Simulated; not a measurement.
The input (input.yaml):

```yaml
crystal:
  lattice:
    - [5.70588, 0.0, 0.0]
    - [-2.85294, 4.941437, 0.0]
    - [0.0, 0.0, 16.200135]
  atoms:
    - { symbol: W, position: [0.0, 0.0, 0.0617279] }
    - { symbol: C, position: [0.3333333, 0.1666667, 0.1481497] }
    - { symbol: W, position: [0.0, 0.0, 0.2345715] }
    - { symbol: C, position: [0.3333333, 0.1666667, 0.3209933] }
    - { symbol: W, position: [0.0, 0.5, 0.0617279] }
    - { symbol: C, position: [0.3333333, 0.6666667, 0.1481497] }
    - { symbol: W, position: [0.0, 0.5, 0.2345715] }
    - { symbol: C, position: [0.3333333, 0.6666667, 0.3209933] }
    - { symbol: W, position: [0.5, 0.0, 0.0617279] }
    - { symbol: C, position: [0.8333333, 0.1666667, 0.1481497] }
    - { symbol: W, position: [0.5, 0.0, 0.2345715] }
    - { symbol: C, position: [0.8333333, 0.1666667, 0.3209933] }
    - { symbol: W, position: [0.5, 0.5, 0.0617279] }
    - { symbol: C, position: [0.8333333, 0.6666667, 0.1481497] }
    - { symbol: W, position: [0.5, 0.5, 0.2345715] }
    - { symbol: C, position: [0.8333333, 0.6666667, 0.3209933] }
    - { symbol: "N", position: [0.5999906, 0.6925784, 0.4333381] }
    - { symbol: "N", position: [0.8033691, 0.8922415, 0.4395108] }
basis:
  ecutwfc: 420.0
kpoints:
  mp_grid: { grid: [4, 4, 1] }
hamiltonian:
  xc: pbe
  dispersion: d3bj
  pseudopotentials: { kind: paw, paw: { folder: soft_1 } }
scf:
  occupations: { method: gaussian, width: 0.15 }
  lower_state_search: "off"
relax:
  f_tol: 0.03
  max_steps: 60
  adjacent_minimum: "off"
  constraints: [{ sites: [0, 4, 8, 12] }]
```

Command:

```bash
$ dft run input.yaml --threads 4 --pin off --max-ram 10240MiB --backend cpu --events-out ev --progress --plain --runs-dir out
```

Hardware: 4 threads of AMD EPYC 7R32 (Zen 2), on a shared host.

Q: Roughly how long does this run take, and how much memory?

A: 2.9 min, with a peak of 1.3 GiB, for 26 ionic steps.
